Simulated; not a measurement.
**SrCaZnWO6 (F-43m): single point in Python**

The task is a single point, for SrCaZnWO6 (F-43m).

All numbers are computed with an electronic-structure code, driven from Python. Level of theory: DFT PBE, plane waves, PAW.

### 1 The system

Symmetry: F-43m, No. 216, cubic system. The conventional cell has a = 8.018 Å, b = 8.018 Å, c = 8.018 Å, α = 90.00°, β = 90.00°, γ = 90.00°. Sr (site symmetry -43m) has 12 O at 2.84 Å as nearest neighbours. Ca (site symmetry -43m) is surrounded by 12 O at 2.84 Å. Zn (site symmetry -43m) has 6 O at 2.07 Å as nearest neighbours. Around W (site symmetry -43m) lie 6 O at 1.94 Å. O (site symmetry 2mm) is surrounded by 1 W at 1.94 Å and 1 Zn at 2.07 Å.

No structure file is read: the coordinates are typed or built in the script.

### 2 The script

Contents of scf_srcaznwo6.py:

```python
"""Self-consistent field of SrCaZnWO6 at the given structure."""

import warnings

import dft as az
import matplotlib.pyplot as plt
import numpy as np
import pandas as pd
from pymatgen.core import Lattice, Structure
from pymatgen.core import Structure
from pymatgen.io.ase import AseAtomsAdaptor

warnings.simplefilter("ignore", az.DeckWarning)

pmg_structure = Structure(
    Lattice([(0.0, 4.008846, 4.008846), (4.008846, 0.0, 4.008846), (4.008846, 4.008846, 0.0)]),
    ["Sr", "Ca", "Zn", "W", "O", "O", "O", "O", "O", "O"],
    [
        (0.25, 0.25, 0.25),
        (0.75, 0.75, 0.75),
        (0.0, 0.0, 0.0),
        (0.5, 0.5, 0.5),
        (0.74201, 0.25799, 0.25799),
        (0.25799, 0.74201, 0.74201),
        (0.74201, 0.74201, 0.25799),
        (0.25799, 0.25799, 0.74201),
        (0.25799, 0.74201, 0.25799),
        (0.74201, 0.25799, 0.74201),
    ],
)
system = az.Crystal.from_ase(AseAtomsAdaptor.get_atoms(pmg_structure))

# functional, basis and sampling
setup = (
    system.calculation()
    .kpoints(spacing=0.44)
    .occupations("Fixed")
    .functional(az.Functional.PBE)
    .density()
    .density_of_states(energy_step=0.05, projected=True)
    .forces()
)
result = setup.run(threads=1)
rep = result.report

energy = rep["free_energy_ev"]
print("SrCaZnWO6: {:.6f} eV = {:.6f} Ry = {:.6f} Ha".format(energy, energy / 13.605693, energy / 27.211386))
print("Fermi level {:.4f} eV, {} k-points, {} symmetry operations".format(rep["fermi_energy_ev"], rep["n_kpoints"], rep["n_symmetry_ops"]))

rho = result.density()
total = sum(ch.density_e_per_ang3 for ch in rho.channels[:2]) if len(rho.channels) < 3 else rho.channels[0].density_e_per_ang3
print("grid", rho.dims, "electrons", round(float(total.mean() * rho.cell_volume_ang3), 4))
profile = total.mean(axis=(1, 2))
print("planar average along grid axis 0 (e/A^3):")
print(np.array2string(profile[:: max(len(profile) // 16, 1)], precision=4))

dos = result.density_of_states()
energy = np.asarray(dos.energies_ev) - dos.fermi_ev
projected = result.projected_density_of_states()
fig, ax = plt.subplots(figsize=(5, 3.4))
for name in sorted({site.species for site in projected.sites}):
    curve = sum(np.sum(part.g_bin_mean_per_ev, axis=0) for site in projected.sites if site.species == name for shell in site.shells for part in shell.curves)
    ax.plot(energy, curve, label=name)
    window = (energy > -4) & (energy <= 0)
    print(f"{name}: {curve[window].sum() * (energy[1] - energy[0]):.3f} projected states in the 4 eV under E_F")
ax.set(xlim=(-8, 6), xlabel="E - E_F (eV)", ylabel="states/eV")
ax.legend()
fig.savefig("pdos.png", dpi=100)

final = Structure(result.lattice.cell_ang, [s.symbol for s in result.lattice.sites], [s.position_frac for s in result.lattice.sites])
distances = np.array([n.nn_distance for shell in final.get_all_neighbors(6.0) for n in shell])
values, counts = np.unique(distances.round(2), return_counts=True)
print("distance (A)  neighbours per atom")
for value, count in list(zip(values, counts))[:14]:
    print(f"{value:10.2f} {count / len(final):10.2f}")

# forces in eV per angstrom
table = pd.DataFrame(rep["forces_ev_ang"], columns=["fx", "fy", "fz"])
table.insert(0, "atom", [site["symbol"] for site in rep["lattice"]["sites"]])
print(table.round(4).to_string())
```

### 3 Running it

The run is started by

```
python scf_srcaznwo6.py
```

The log of the run:

```text
SrCaZnWO6: -22478.497753 eV = -1652.139127 Ry = -826.069563 Ha
Fermi level 8.8681 eV, 8 k-points, 24 symmetry operations
grid (40, 40, 40) electrons 82.0
planar average along grid axis 0 (e/A^3):
[0.6448 0.4725 0.3661 0.5339 0.8286 1.0057 0.9283 0.6857 0.5192 0.4626
 0.4394 0.4479 0.4927 0.6743 0.966  1.0733 0.867  0.5227 0.3396 0.4578]
Ca: 0.129 projected states in the 4 eV under E_F
O: 23.891 projected states in the 4 eV under E_F
Sr: 0.171 projected states in the 4 eV under E_F
W: 1.524 projected states in the 4 eV under E_F
Zn: 4.366 projected states in the 4 eV under E_F
distance (A)  neighbours per atom
      1.94       1.20
      2.07       1.20
      2.74       2.40
      2.84       4.80
      2.93       2.40
      3.47       3.20
      3.88       0.60
      4.01       4.80
      4.14       0.60
      4.45       4.80
      4.51       4.80
      4.86       4.80
      4.91       9.60
      4.96       4.80
  atom      fx      fy      fz
0   Sr  0.0000 -0.0000  0.0000
1   Ca -0.0000  0.0000  0.0000
2   Zn  0.0000 -0.0000  0.0000
3    W -0.0000  0.0000  0.0000
4    O  0.5609  0.0000  0.0000
5    O -0.5609 -0.0000 -0.0000
6    O  0.0000 -0.0000 -0.5609
7    O -0.0000  0.0000  0.5609
8    O -0.0000  0.5609  0.0000
9    O  0.0000 -0.5609 -0.0000
```

Wall time 6.4 s (1 thread of AMD EPYC 7B13 (Zen 3), shared host); peak memory 0.58 GiB.

Lines on the test bed's own set-up are left out of the output.

### 4 The run's own record

From the engine's report, whether the script printed it or not:

```
                                                                  item         value
                                                     SCF cycles in all             7
                                                       k-points solved             8
                                                           plane waves          2565
                                                                 bands            51
                                                     valence electrons            82
                                                      free energy (eV)  -22478.49775
                                                      Fermi level (eV)         8.868
lowest empty less highest filled level on the mesh, by band count (eV)         2.792
```

### 5 The density of states that the run wrote

From dos.tsv among the run's results, states per cell in windows of 2 eV from the Fermi level (on a coarse mesh the curve is spiky, and it ends where the bands solved end):

```
from  to  states
 -10  -8    0.00
  -8  -6    0.07
  -6  -4   15.21
  -4  -2   10.96
  -2   0   19.76
   0   2    0.00
   2   4    6.00
   4   6    8.45
   6   8    5.55
```

### 6 Again, from the shell

The engine's input of that run, saved to a file, gives the whole log.

Contents of input.yaml:

```yaml
crystal:
  lattice:
    - [0.0, 4.008846, 4.008846]
    - [4.008846, 0.0, 4.008846]
    - [4.008846, 4.008846, 0.0]
  atoms:
    - { symbol: Sr, position: [0.25, 0.25, 0.25] }
    - { symbol: Ca, position: [0.75, 0.75, 0.75] }
    - { symbol: Zn, position: [0.0, 0.0, 0.0] }
    - { symbol: W, position: [0.5, 0.5, 0.5] }
    - { symbol: O, position: [0.74201, 0.25799, 0.25799] }
    - { symbol: O, position: [0.25799, 0.74201, 0.74201] }
    - { symbol: O, position: [0.74201, 0.74201, 0.25799] }
    - { symbol: O, position: [0.25799, 0.25799, 0.74201] }
    - { symbol: O, position: [0.25799, 0.74201, 0.25799] }
    - { symbol: O, position: [0.74201, 0.25799, 0.74201] }
kpoints:
  mp_grid: { kspacing: 0.44 }
hamiltonian:
  xc: pbe
scf:
  occupations: { method: fixed }
output:
  write_density: true
  dos: { de: 0.05, projected: true }
  forces: true
```

The run is started by

```
dft run input.yaml --threads 1 --pin off --max-ram 3072MiB --backend cpu --events-out ev --progress --plain --runs-dir out
```

The log of the run, cut to the lines that bear on the results:

```text
Warning: RAYON_NUM_THREADS=1 ignored (pool sized by the plan → 1); use --threads N
[...]
Pseudopotentials: kind: paw
Pseudopotential: Sr, paw, valence charge 10, recommended cutoff 420 eV (normal), Sr.paw
Pseudopotential: Ca, paw, valence charge 10, recommended cutoff 420 eV (normal), Ca.paw
Pseudopotential: Zn, paw, valence charge 12, recommended cutoff 420 eV (normal), Zn.paw
Pseudopotential: W, paw, valence charge 14, recommended cutoff 420 eV (normal), W.paw
Pseudopotential: O, paw, valence charge 6, recommended cutoff 420 eV (normal), O.paw
Functional definition: PBE
[...]
Crystal: 10 atoms, lattice volume = 128.851 Å³
Basis set: ecut = 420 eV, 2565 PW (Γ), exchange–correlation on 80×80×80 points (8 copies of the dense FFT grid, shifted against one another)
Bands: 51, of which v1, the nominal top of the filled ones, is band 41 counted from 1 (40 counted from 0)
[...]
k-points: 8 of 64 (time reversal used)
[...]
SCF iter   1: F=—  HF=-22478.494879 eV  |F-HF|=—  |Δ(HF+E_count)|=         —  Δρ=1.50e-3  dr2=5.26e-3  ethr=1.77e-3  ⟨swp⟩=5.1  Hψ=1577  notcnv=0  defer=55
[...]
SCF iter   7: F=-22478.497753 eV  HF=-22478.497753 eV  |F-HF|=9.20e-9  |Δ(HF+E_count)|=   1.61e-7  Δρ=7.09e-6  dr2=8.39e-8  ethr=1.22e-10  ⟨swp⟩=15.6  Hψ=2803  notcnv=0
[...]
SCF converged after 7 iterations
Free energy (F): -22478.497753 eV
[...]
E sigma→0 (E₀):  -22478.497753 eV
Fermi energy:    8.868128 eV
[...]
--- Forces (eV/Å), atoms counted from 1 ---
  atom   1  Sr     0.00000000    -0.00000000     0.00000000
  atom   2  Ca    -0.00000000     0.00000000     0.00000000
  atom   3  Zn     0.00000000    -0.00000000     0.00000000
  atom   4  W     -0.00000000     0.00000000     0.00000000
  atom   5  O      0.56085876     0.00000000     0.00000000
  atom   6  O     -0.56085876    -0.00000000    -0.00000000
  atom   7  O      0.00000000    -0.00000000    -0.56085876
  atom   8  O     -0.00000000     0.00000000     0.56085876
[...]
--- Band table (eV; the first three rows and the last of 8) ---
[...]
```

Run time: 4.9 s. Hardware: 1 thread of AMD EPYC 7B13 (Zen 3), shared host; peak memory 0.41 GiB.

Script and command line differ by 0.000 meV in the energy.

### 7 What came out

| quantity | value |
| --- | --- |
| free energy | -22478.4978 eV (-2247.8498 eV/atom) |
| gap on the mesh | 2.79 eV |
| largest force | 0.561 eV/Å |

**Reading.** On the mesh the gap is 2.79 eV; the true edges may lie between its points. Spin-orbit coupling is missing; it shifts edges that sit on the heavy atoms' p or d states. Forces reach 0.56 eV/Å, so the atoms aren't at rest. No spin polarisation was allowed. An absolute Fermi energy rests on an arbitrary zero of the periodic potential and has no direct meaning. Projections exist only for the shells that the potentials hold, some of them semicore, and samples at single energies can miss narrow peaks. The empty d shell of the heavier alkali and alkaline-earth atoms, which makes much of a conduction band, may have no channel. The crystal has a gap of about 2.79 eV on the mesh; bins of finite width blur the band edges. Spin-orbit coupling, which matters for elements this heavy, is left out. The fields are valence quantities on the plane-wave grid; their values near the nuclei depend on the potentials. This cell is a computed structure, which may not be the phase found in nature. The computed bands are complete only to about 6.9 eV above the Fermi level; beyond that the density of states is undercounted.
